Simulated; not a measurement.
# InGaAs2: the cost of one run

Method: DFT PBEsol, scalar-relativistic, plane waves, PAW.

### 1 The structure to begin with

Symmetry: P-4m2, No. 115, tetragonal system. The conventional cell has a = 4.225 Å, b = 4.225 Å, c = 5.962 Å, α = 90.00°, β = 90.00°, γ = 90.00°. Around In (site symmetry -4m2) lie 4 As at 2.65 Å. Around Ga (site symmetry -4m2) lie 4 As at 2.52 Å. As (site symmetry 2mm) is surrounded by 2 Ga at 2.52 Å and 2 In at 2.65 Å.

As a file:

```
CELL_PARAMETERS angstrom
4.22500 0.00000 0.00000
0.00000 4.22500 0.00000
0.00000 0.00000 5.96215
ATOMIC_POSITIONS crystal
In 0.00000 0.00000 0.50000
Ga 0.50000 0.50000 0.00000
As 0.50000 0.00000 0.76848
As 0.00000 0.50000 0.23153
```

It goes back to an entry of the Materials Project, which need not be the stable form.

The cell is taken as given, not relaxed at this level.

### 2 Zero of energy

Reference values: F = -18895.5641 eV; pressure -2.66 GPa; largest force 0.036 eV/Å; gap on the mesh none (metal). It was computed beforehand with the settings of the runs below.

### 3 Setting up rattled cells

All atoms are moved at random with no net shift, in some cells together with a random strain.

### 4 rms move = 0.116 Å

Input file input.yaml:

```yaml
crystal:
  lattice:
    - [4.6683334159, -0.2314037128, -0.0663145603]
    - [-0.2314037128, 4.2162987133, 0.2289709888]
    - [-0.0935803812, 0.3231144462, 6.7393579701]
  atoms:
    - { symbol: In, position: [0.0007839428, -0.006113959, 0.4899154339] }
    - { symbol: Ga, position: [0.4957951762, 0.4975678187, 0.0018825366] }
    - { symbol: As, position: [0.4785679218, 0.0173656681, 0.7898947823] }
    - { symbol: As, position: [0.0248529592, 0.4911804721, 0.2183072472] }
basis:
  ecutwfc: 420
kpoints:
  mp_grid: { grid: [12, 12, 8] }
hamiltonian:
  xc: pbesol
scf:
  occupations: { method: gaussian, width: 0.15 }
output:
  forces: true
  stress: true
  eigenvalues: true
```

Command:

```
$ dft run input.yaml --threads 1 --pin off --max-ram 2560MiB --backend cpu --events-out ev --progress --plain --runs-dir out
```

Q: Estimate wall time and peak memory on 1 thread of Arm Neoverse V2, shared host.

About 4.2 min, with a peak of 1.8 GiB.
